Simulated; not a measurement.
# WS2: guest atoms put in, part 2 of 4

Aim: for WS2, relax the crystal and test it as a host for Na.

DFT PBE+D3(BJ), scalar-relativistic, plane waves, PAW.

## 4. The relaxation

Contents of input.yaml:

```yaml
crystal:
  lattice:
    - [1.5783988344, 0.9112889919, 6.0519508164]
    - [-1.5783988344, 0.9112889919, 6.0519508164]
    - [0.0, -1.8225779838, 6.0519508164]
  atoms:
    - { symbol: W, position: [0.0006337103, 0.0006337103, 0.0006337103] }
    - { symbol: S, position: [0.2472970785, 0.2472970785, 0.2472970785] }
    - { symbol: S, position: [0.4207692112, 0.4207692112, 0.4207692112] }
basis:
  ecutwfc: 420
kpoints:
  mp_grid: { grid: [12, 12, 12] }
hamiltonian:
  xc: pbe
  dispersion: d3bj
scf:
  occupations: { method: gaussian, width: 0.02 }
output:
  forces: true
  stress: true
  eigenvalues: true
relax:
  adjacent_minimum: "off"
  f_tol: 0.02
  max_steps: 70
  cell: { stress_tol: 0.1 }
```

Command:

```console
> dft run input.yaml --threads 2 --pin off --max-ram 5120MiB --backend cpu --events-out ev --progress --plain --runs-dir out
```

Output:

```text
Warning: RAYON_NUM_THREADS=2 ignored (pool sized by the plan → 2); use --threads N
basis.fft_grid_basis auto: the FFT boxes are laid along the combinations [[1, 0, -1], [0, 1, -1], [0, 0, 1]] of the cell's own vectors, 3.157, 3.157 and 6.320 Å long. The dense box has 24×24×45 points. Along the cell's own vectors, as sized, it would have 45×45×45, 3.52 times as many. Of the 6 symmetry operations that the crystal satisfies within crystal.symmetry.tolerance (time reversal apart; of a slab, those that keep its plane) the dense box along the cell's own vectors carries 6, and the one as laid loses 4 of those. basis.fft_grid_basis: typed keeps the cell's own vectors: state it where this run's energies or levels are differenced outside the engine with another run's, or held beside a run that keeps those vectors.
Engine: dft, aarch64-unknown-linux-gnu
Pseudopotentials: kind: paw
Pseudopotential: W, paw, valence charge 14, recommended cutoff 420 eV (normal), W.paw
Pseudopotential: S, paw, valence charge 6, recommended cutoff 420 eV (normal), S.paw
Functional definition: PBE
  parameter kappa = 0.804
  parameter beta = 0.06672455060314922
  exchange = pbe_x(kappa = kappa, mu = beta*pi^2/3)
  correlation = pbe_c(beta = beta)
Crystal: 3 atoms, lattice volume = 52.230 Å³
Basis set: ecut = 420 eV, 999 PW (Γ), FFT grids on a1−a3, a2−a3, a3, exchange–correlation on 48×48×90 points (8 copies of the dense FFT grid, shifted against one another)
Bands: 17, of which v1, the nominal top of the filled ones, is band 13 counted from 1 (12 counted from 0)
Symmetry: 6 space group operations
Space group: R3m (ITA 160), of the structure as read, at distance tolerance 3.7e-5 Å
k-points: 189 of 1728 (time reversal used)
Non-local potential: W, projectors of the file, l = 0: 3, l = 1: 2, l = 2: 2, l = 3: 1
Non-local potential: S, projectors of the file, l = 0: 2, l = 1: 2, l = 2: 2
PAW form: soft (Blöchl's): semilocal exchange-correlation on the pseudo side does not see the compensation charge
PAW one-centre angular grid: W, 590 points (default); XC on 64 Gauss nodes
PAW one-centre angular grid: S, 110 points (default); XC on 64 Gauss nodes
Initial density: superposition of atomic densities (neutral atoms: chi_scale 0, normalization atom), corrected by the library's trained network
Initial wavefunctions: pseudopotential atomic-orbital guess
Functional: x = pbe(κ = 0.804, μ = 0.2195149727645171), c = pbe(β = 0.06672455060314922)
SCF iter   1: F=—  HF=-12192.653371 eV  |F-HF|=—  |Δ(HF+E_count)|=         —  Δρ=5.16e-3  dr2=5.43e-3  ethr=1.77e-3  ⟨swp⟩=6.0  Hψ=19112  notcnv=0
preconditioner: auto → none  [insulator: Δε(μ)=0.926 eV  Ē_g=8.827 eV  σ=0.020 eV  W_gap=1.00  n_scr=16 (ndim 8)  ℏωp=21.8 eV  f_vac=0.010  D(μ)=0.00/eV (n_scr^D=0)  ε∞_Penn≈7.1]
SCF iter   2: F=—  HF=-12192.656632 eV  |F-HF|=—  |Δ(HF+E_count)|=   3.26e-3  Δρ=2.66e-3  dr2=1.73e-3  ethr=2.09e-5  ⟨swp⟩=2.2  Hψ=6529  notcnv=0
SCF iter   3: F=—  HF=-12192.658676 eV  |F-HF|=—  |Δ(HF+E_count)|=   2.04e-3  Δρ=7.01e-4  dr2=6.67e-4  ethr=6.64e-6  ⟨swp⟩=2.0  Hψ=5292  notcnv=0
SCF iter   4: F=—  HF=-12192.658592 eV  |F-HF|=—  |Δ(HF+E_count)|=   8.30e-5  Δρ=1.45e-4  dr2=1.61e-5  ethr=2.57e-6  ⟨swp⟩=2.0  Hψ=4531  notcnv=0
SCF iter   5: F=—  HF=-12192.658592 eV  |F-HF|=—  |Δ(HF+E_count)|=   3.84e-7  Δρ=2.43e-5  dr2=7.77e-7  ethr=6.17e-8  ⟨swp⟩=2.0  Hψ=4650  notcnv=0
SCF iter   6: F=-12192.658592 eV  HF=-12192.658592 eV  |F-HF|=1.28e-8  |Δ(HF+E_count)|=   2.35e-8  Δρ=6.21e-6  dr2=3.50e-8  ethr=3.85e-10  ⟨swp⟩=6.1  Hψ=16064  notcnv=0
SCF 1 converged in 6 iterations: F = -12192.658592 eV  dr2 = 3.50e-8
relax step   1: F+E_penalty+E_count = -12192.65859209 eV  Δ(F+E_penalty+E_count) = +0.000e0 eV  max|allowed force component| = 4.396e-2 eV/Å  Δτ_max = 0.0000 Å  P = -0.186 GPa  Ω = 52.230 Å³  (6 SCF iters, dr2 threshold 1.00e-7 eV, accepted)
Crystal: 3 atoms, lattice volume = 52.236 Å³
Initial density: handed on by an earlier stage of this run
Initial wavefunctions: those handed on with the density
iter 1 solved again at ethr=7.97e-8 eV; its pass at ethr=3.10e-3 eV (dr2=2.07e-5 eV) is discarded
SCF iter   1: F=—  HF=-12192.658621 eV  |F-HF|=—  |Δ(HF+E_count)|=         —  Δρ=2.16e-4  dr2=2.50e-5  ethr=7.97e-8  ⟨swp⟩=3.0  Hψ=20966  notcnv=0
preconditioner: auto → none  [insulator: Δε(μ)=0.920 eV  Ē_g=8.850 eV  σ=0.020 eV  W_gap=1.00  n_scr=16 (ndim 8)  ℏωp=21.8 eV  f_vac=0.010  D(μ)=0.00/eV (n_scr^D=0)  ε∞_Penn≈7.1]
SCF iter   2: F=—  HF=-12192.658609 eV  |F-HF|=—  |Δ(HF+E_count)|=   1.27e-5  Δρ=8.74e-5  dr2=2.63e-6  ethr=7.97e-8  ⟨swp⟩=2.0  Hψ=4457  notcnv=0
SCF iter   3: F=—  HF=-12192.658608 eV  |F-HF|=—  |Δ(HF+E_count)|=   3.19e-7  Δρ=2.84e-5  dr2=4.26e-7  ethr=1.01e-8  ⟨swp⟩=2.0  Hψ=4909  notcnv=0
iter 4 did not close the SCF: its close was put off for the readings that it lacked (scf_convergence_deferred on its scf_iter line)
SCF iter   4: F=-12192.658608 eV  HF=-12192.658608 eV  |F-HF|=4.02e-10  |Δ(HF+E_count)|=   5.49e-8  Δρ=1.01e-5  dr2=2.29e-8  ethr=1.64e-9  ⟨swp⟩=2.0  Hψ=4536  notcnv=0
iter 5 did not close the SCF: its close was put off for the readings that it lacked (scf_convergence_deferred on its scf_iter line)
SCF iter   5: F=-12192.658608 eV  HF=-12192.658608 eV  |F-HF|=6.00e-11  |Δ(HF+E_count)|=   5.22e-9  Δρ=1.43e-6  dr2=6.16e-10  ethr=8.83e-11  ⟨swp⟩=1.9  Hψ=4712  notcnv=0
SCF iter   6: F=-12192.658608 eV  HF=-12192.658608 eV  |F-HF|=1.82e-12  |Δ(HF+E_count)|=  1.82e-10  Δρ=2.10e-7  dr2=1.72e-11  ethr=2.37e-12  ⟨swp⟩=1.1  Hψ=8604  notcnv=0
SCF 2 converged in 6 iterations: F = -12192.658608 eV  dr2 = 1.72e-11
relax step   2: F+E_penalty+E_count = -12192.65860845 eV  Δ(F+E_penalty+E_count) = -1.636e-5 eV  max|allowed force component| = 2.867e-2 eV/Å  Δτ_max = 0.0018 Å  P = -0.009 GPa  Ω = 52.236 Å³  energy of the carried Pulay correction = -1.099e-6 eV  (6 SCF iters, dr2 threshold 3.00e-7 eV, accepted)
Crystal: 3 atoms, lattice volume = 52.134 Å³
iter 1 solved again at ethr=1.37e-7 eV; its pass at ethr=3.10e-3 eV (dr2=3.56e-5 eV) is discarded
SCF iter   1: F=—  HF=-12192.658709 eV  |F-HF|=—  |Δ(HF+E_count)|=         —  Δρ=2.08e-4  dr2=3.43e-5  ethr=1.37e-7  ⟨swp⟩=2.0  Hψ=19195  notcnv=0
preconditioner: auto → none  [insulator: Δε(μ)=0.913 eV  Ē_g=8.852 eV  σ=0.020 eV  W_gap=1.00  n_scr=16 (ndim 8)  ℏωp=21.8 eV  f_vac=0.009  D(μ)=0.00/eV (n_scr^D=0)  ε∞_Penn≈7.1]
SCF iter   2: F=—  HF=-12192.658701 eV  |F-HF|=—  |Δ(HF+E_count)|=   7.93e-6  Δρ=9.48e-5  dr2=4.55e-6  ethr=1.32e-7  ⟨swp⟩=2.0  Hψ=4536  notcnv=0
SCF iter   3: F=—  HF=-12192.658701 eV  |F-HF|=—  |Δ(HF+E_count)|=   6.19e-7  Δρ=4.87e-5  dr2=5.95e-7  ethr=1.75e-8  ⟨swp⟩=2.0  Hψ=4497  notcnv=0
iter 4 did not close the SCF: its close was put off for the readings that it lacked (scf_convergence_deferred on its scf_iter line)
SCF iter   4: F=-12192.658701 eV  HF=-12192.658701 eV  |F-HF|=9.34e-9  |Δ(HF+E_count)|=   4.27e-8  Δρ=1.13e-5  dr2=4.64e-8  ethr=2.29e-9  ⟨swp⟩=2.3  Hψ=4826  notcnv=0
iter 5 did not close the SCF: its close was put off for the readings that it lacked (scf_convergence_deferred on its scf_iter line)
SCF iter   5: F=-12192.658701 eV  HF=-12192.658701 eV  |F-HF|=1.00e-10  |Δ(HF+E_count)|=   6.00e-9  Δρ=1.17e-6  dr2=7.07e-10  ethr=1.78e-10  ⟨swp⟩=2.5  Hψ=4507  notcnv=0
SCF iter   6: F=-12192.658701 eV  HF=-12192.658701 eV  |F-HF|=3.64e-12  |Δ(HF+E_count)|=  2.49e-10  Δρ=2.07e-7  dr2=1.54e-11  ethr=2.72e-12  ⟨swp⟩=1.5  Hψ=9537  notcnv=0
SCF 3 converged in 6 iterations: F = -12192.658701 eV  dr2 = 1.54e-11
relax step   3: F+E_penalty+E_count = -12192.65870059 eV  Δ(F+E_penalty+E_count) = -9.215e-5 eV  max|allowed force component| = 9.311e-4 eV/Å  Δτ_max = 0.0028 Å  P = +0.027 GPa  Ω = 52.134 Å³  energy of the carried Pulay correction = +1.750e-5 eV  (6 SCF iters, dr2 threshold 9.86e-8 eV, accepted)
Initial wavefunctions: pseudopotential atomic-orbital guess (no wavefunctions were taken with the density)
iter 1 solved again at ethr=2.83e-7 eV; its pass at ethr=3.10e-3 eV (dr2=7.37e-5 eV) is discarded
SCF iter   1: F=—  HF=-12192.658682 eV  |F-HF|=—  |Δ(HF+E_count)|=         —  Δρ=4.20e-6  dr2=1.62e-9  ethr=2.83e-7  ⟨swp⟩=3.0  Hψ=27702  notcnv=0
eigensolver tolerance schedule: the retry pair's looser diagonalisation over-reported the residual by 45494.04 of it (diagonalisation noise at an unbounded share of the residual, at the tolerance the schedule requests for it); recorded, not acted on — ethr = c·dr2/N_el stays at c = 1.0e-1
preconditioner: auto → none  [insulator: Δε(μ)=0.915 eV  Ē_g=8.852 eV  σ=0.020 eV  W_gap=1.00  n_scr=16 (ndim 8)  ℏωp=21.8 eV  f_vac=0.009  D(μ)=0.00/eV (n_scr^D=0)  ε∞_Penn≈7.1]
SCF iter   2: F=—  HF=-12192.658682 eV  |F-HF|=—  |Δ(HF+E_count)|=   6.99e-7  Δρ=2.11e-6  dr2=6.29e-10  ethr=6.23e-12  ⟨swp⟩=4.0  Hψ=8588  notcnv=0
iter 3 did not close the SCF: its close was put off for the readings that it lacked (scf_convergence_deferred on its scf_iter line)
SCF iter   3: F=-12192.658682 eV  HF=-12192.658682 eV  |F-HF|=4.91e-11  |Δ(HF+E_count)|=  1.18e-10  Δρ=9.95e-7  dr2=9.85e-11  ethr=2.42e-12  ⟨swp⟩=2.0  Hψ=4536  notcnv=0
iter 4 did not close the SCF: its close was put off for the readings that it lacked (scf_convergence_deferred on its scf_iter line)
SCF iter   4: F=-12192.658682 eV  HF=-12192.658682 eV  |F-HF|=0.00e0  |Δ(HF+E_count)|=  7.64e-11  Δρ=2.58e-7  dr2=9.25e-12  ethr=1.00e-12  ⟨swp⟩=2.1  Hψ=4845  notcnv=0
iter 5 did not close the SCF: its close was put off for the readings that it lacked (scf_convergence_deferred on its scf_iter line)
SCF iter   5: F=-12192.658682 eV  HF=-12192.658682 eV  |F-HF|=0.00e0  |Δ(HF+E_count)|=  3.64e-12  Δρ=6.73e-8  dr2=1.76e-12  ethr=1.00e-12  ⟨swp⟩=1.0  Hψ=3213  notcnv=0
iter 6 did not close the SCF: its close was put off for the readings that it lacked (scf_convergence_deferred on its scf_iter line)
SCF iter   6: F=-12192.658682 eV  HF=-12192.658682 eV  |F-HF|=3.64e-12  |Δ(HF+E_count)|=  3.64e-12  Δρ=1.82e-8  dr2=1.15e-13  ethr=1.00e-12  ⟨swp⟩=1.0  Hψ=3213  notcnv=0
SCF iter   7: F=-12192.658682 eV  HF=-12192.658682 eV  |F-HF|=1.82e-12  |Δ(HF+E_count)|=  7.28e-12  Δρ=3.44e-9  dr2=4.31e-15  ethr=1.00e-12  ⟨swp⟩=1.7  Hψ=7571  notcnv=0
SCF 4 converged in 7 iterations: F = -12192.658682 eV  dr2 = 4.31e-15
relax step   4: F+E_penalty+E_count = -12192.65868245 eV  Δ(F+E_penalty+E_count) = +1.814e-5 eV  max|allowed force component| = 9.302e-4 eV/Å  Δτ_max = 0.0000 Å  P = +0.027 GPa  Ω = 52.134 Å³  stress off target by 2.72e-2 GPa  SCF on the basis re-selected at this cell (its energy is not comparable with the rows above)  (7 SCF iters)
basis re-selected at this cell: Δ(F+E_penalty+E_count) = +1.814e-5 eV, ΔP = -0.000 GPa vs the last step (what re-selecting the basis moved, of the pressure what is left beyond the Pulay correction that the steps carried, after the strain that the cell walked since its last selection, with what the two solves' SCF thresholds leave and, on support functions, any second-order correction that the steps lacked; it is no measure of the basis error at this ecutwfc). This SCF's stress stands 2.72e-2 GPa from its target on what of the cell is left free (relax.cell.stress_tol is 1.00e-1 GPa) and its largest allowed force component is 9.30e-4 eV/Å (relax.f_tol is 2.00e-2 eV/Å): within both
SCF converged after 7 iterations
Free energy (F): -12192.658682 eV
Harris-Foulkes:  -12192.658682 eV  (|F-HF|=1.82e-12)
Internal energy: -12192.658682 eV  (E = F + TS)
E sigma→0 (E₀):  -12192.658682 eV
Fermi energy:    12.639519 eV
--- Per-component energies (eV) ---
  E_band       = -177.212202
  E_kinetic    = 667.338729
  E_local      = -1662.088649  (includes V_loc(G=0)·N_el)
  E_nonlocal   = 57.433894
  E_hartree    = 655.466539
  E_xc         = -462.631217
  E_vxc        = -415.691891  (∫ρ·V_xc dr)
  E_paw        = -9763.171023  (= ΣΔE_a)
  E_vpaw       = -135.137300  (= ΣTr[D̂ρ^β])
  E_aug_tail   = -0.000062  (compensation charges beyond the density's cutoff)
  E_ewald      = -1683.696206
  E_disp       = -1.310686  (pairwise vdW)
  E_smearing   = -0.000000  (= −TS)
  E_closure    = 0.000000  (closes the sum)
  Σ components = -12192.658682   (vs F -12192.658682, Δ=0.00e0)
--- Forces (eV/Å), atoms counted from 1 ---
  atom   1  W      0.00000000     0.00000000    -0.00093006
  atom   2  S      0.00000000    -0.00000000     0.00004366
  atom   3  S      0.00000000     0.00000000     0.00088686
  max |Σ_I F_I| component: 4.58e-7 eV/Å
--- Stress (GPa, compression-positive) ---
        0.027151       0.000000      -0.000000
        0.000000       0.027151       0.000000
       -0.000000       0.000000       0.025485
  P = ⅓ Tr σ = 0.0266 GPa (0.266 kbar)
--- Band table (eV; the first three rows and the last of 189) ---
  k-point 0: bands = ["-62.4628", "-26.7645", "-26.5825", "-26.5825", "-3.5872", "-1.5258", "4.3494", "8.6200", "8.6200", "9.8322", "9.8322", "10.7560", "10.8324", "14.2998", "14.2998", "14.6116", "14.6116"]
  k-point 1: bands = ["-62.4616", "-26.7599", "-26.6075", "-26.5883", "-3.4675", "-1.4933", "4.4984", "8.3164", "8.7378", "9.4069", "9.6427", "10.7336", "10.9788", "14.2051", "14.3208", "14.4616", "14.5651"]
  k-point 2: bands = ["-62.4581", "-26.7476", "-26.6751", "-26.6040", "-3.1251", "-1.3998", "4.9048", "7.6088", "8.6213", "9.0623", "9.2045", "10.6057", "10.8739", "13.6278", "14.2980", "14.5219", "14.9890"]
  k-point 188: bands = ["-62.4628", "-26.7646", "-26.5825", "-26.5825", "-3.2889", "-2.0814", "5.5917", "8.1272", "8.5962", "8.5962", "9.8813", "9.8813", "12.1826", "14.3829", "14.3829", "14.4675", "14.4675"]
--- Relaxed structure (3 steps of the walk, 3 accepted, 1 SCFs on fresh bases) ---
  F+E_penalty+E_count = -12192.65868245 eV   max|allowed force component| = 9.302e-4 eV/Å   (the final SCF, on the basis selected at the relaxed cell)
  cell:  # Å, volume = 52.1342 Å³
    - [1.5786015510081928, 0.9114060304177409, 6.039306244784381]
    - [-1.5786015510081928, 0.9114060304177409, 6.039306244784381]
    - [-4.39178640221967e-19, -1.8228120608354819, 6.039306244784381]
  atoms:
    - { symbol: W, position: [0.0006554627118751833, 0.0006554627118751833, 0.0006554627118751833] }
    - { symbol: S, position: [0.24722238040235794, 0.24722238040235794, 0.24722238040235794] }
    - { symbol: S, position: [0.42082215688576685, 0.42082215688576685, 0.42082215688576685] }
```

Run time: 32 s. Hardware: 2 threads of Arm Neoverse V2, shared host; peak memory 0.48 GiB.

Relaxation path:

| step | energy from step 1 (eV/cell) | largest force component (eV/Å) | pressure (GPa) | volume (Å³) |
| --- | --- | --- | --- | --- |
| 1 | 0.0000 | 0.0440 | -0.19 | 52.23 |
| 2 | 0.0000 | 0.0287 | -0.01 | 52.24 |
| 3 | -0.0001 | 0.0009 | 0.03 | 52.13 |
| 4 | -0.0001 | 0.0009 | 0.03 | 52.13 |

Step 1 is the start. Step 4 repeats the geometry before it on a plane-wave basis chosen anew for that cell, so its energy need not be comparable with the rows above.

Lengths and angles in the start's conventional setting:

|  | before | after | change |
| --- | --- | --- | --- |
| a (Å) | 3.157 | 3.157 | 0.0 % |
| b (Å) | 3.157 | 3.157 | 0.0 % |
| c (Å) | 18.156 | 18.118 | -0.2 % |
| volume (Å³/atom) | 17.41 | 17.38 | -0.2 % |
| shortest distance (Å) | 2.408 | 2.407 | 0.0 % |
| space group (0.01 Å) | R3m | R3m | same |

Forces and stress were held to the start's 6 operations: a distortion of lower symmetry was not tested.

## 5. Case: 1 Na put on empty site 1 in one host cell

The empty site lies 2.32 Å from the nearest host atom; the cell of 1 host cell is widened for the start only if the site is tight.

The cell holds 1 W, 2 S, 1 Na: a = 7.250 Å, b = 7.250 Å, c = 7.250 Å, α = 25.15°, β = 25.15°, γ = 25.15°.

## 6. Probe: one point at the start

Contents of input.yaml:

```yaml
crystal:
  lattice:
    - [1.578601551, 0.9114060304, 7.0172328394]
    - [-1.578601551, 0.9114060304, 7.0172328394]
    - [0.0, -1.8228120608, 7.0172328394]
  atoms:
    - { symbol: W, position: [0.000564117, 0.000564117, 0.000564117] }
    - { symbol: S, position: [0.2592228645, 0.2592228645, 0.2592228645] }
    - { symbol: S, position: [0.4086296519, 0.4086296519, 0.4086296519] }
    - { symbol: Na, position: [0.8331329779, 0.8331329779, 0.8331329779] }
basis:
  ecutwfc: 420
kpoints:
  mp_grid: { grid: [6, 6, 6] }
hamiltonian:
  xc: pbe
  dispersion: d3bj
scf:
  occupations: { method: gaussian, width: 0.1 }
output:
  forces: true
  stress: true
  eigenvalues: true
```

Command:

```console
> dft run input.yaml --threads 2 --pin off --max-ram 5120MiB --backend cpu --events-out ev --progress --plain --runs-dir out
```

Output, cut to the lines that bear on the results:

```text
Warning: RAYON_NUM_THREADS=2 ignored (pool sized by the plan → 2); use --threads N
[...]
[... 3 set-up lines as earlier in the session ...]
Pseudopotential: Na, paw, valence charge 9, recommended cutoff 420 eV (normal), Na.paw
[... 1 set-up line as earlier in the session ...]
[...]
Crystal: 4 atoms, lattice volume = 60.576 Å³
[...]
  atom   1  W      0.00000000     0.00000000     0.00121933
  atom   2  S     -0.00000000    -0.00000000    -0.40864871
  atom   3  S     -0.00000000    -0.00000000     0.25985060
  atom   4  Na    -0.00000000    -0.00000000     0.14753758
[...]
--- Stress (GPa, compression-positive) ---
        9.594438       0.000000       0.000000
        0.000000       9.594438       0.000000
        0.000000      -0.000000      14.981808
  P = ⅓ Tr σ = 11.3902 GPa (113.902 kbar)
--- Band table (eV; the first three rows and the last of 32) ---
[... band rows left out ...]
[...]
```

It took 1.8 s on 2 threads of Arm Neoverse V2, shared host; peak memory 0.36 GiB.

From the probe: pressure 11.4 GPa, largest force 0.41 eV/Å, gap on this mesh none (metal). With stress or forces this large, a rough relaxation on a coarse mesh goes ahead of the careful one.

## 7. A loose first relaxation

Changes to input.yaml since step 6:

```diff
@@ -23 +23,6 @@
   eigenvalues: true
+relax:
+  adjacent_minimum: "off"
+  f_tol: 0.0325
+  max_steps: 70
+  cell: { stress_tol: 0.24 }
```

Command:

```console
> dft run input.yaml --threads 2 --pin off --max-ram 5120MiB --backend cpu --events-out ev --progress --plain --runs-dir out
```

Output, cut to the lines that bear on the results:

```text
Warning: RAYON_NUM_THREADS=2 ignored (pool sized by the plan → 2); use --threads N
[...]
[... 5 set-up lines as earlier in the session ...]
[...]
Crystal: 4 atoms, lattice volume = 60.576 Å³
[...]
relax step   4: F+E_penalty+E_count = -13679.38173516 eV  Δ(F+E_penalty+E_count) = -1.024e-2 eV  max|allowed force component| = 1.575e-2 eV/Å  Δτ_max = 0.0270 Å  P = +0.330 GPa  Ω = 66.815 Å³  energy of the carried Pulay correction = -1.035e-3 eV  (6 SCF iters, dr2 threshold 4.00e-7 eV, accepted)
[...]
SCF iter   6: F=-13679.381940 eV  HF=-13679.381940 eV  |F-HF|=1.35e-8  |Δ(HF+E_count)|=   5.27e-8  Δρ=4.18e-6  dr2=1.89e-8  ethr=1.14e-9  ⟨swp⟩=4.1  Hψ=2245  notcnv=0
```

[end of part 2 of 4]
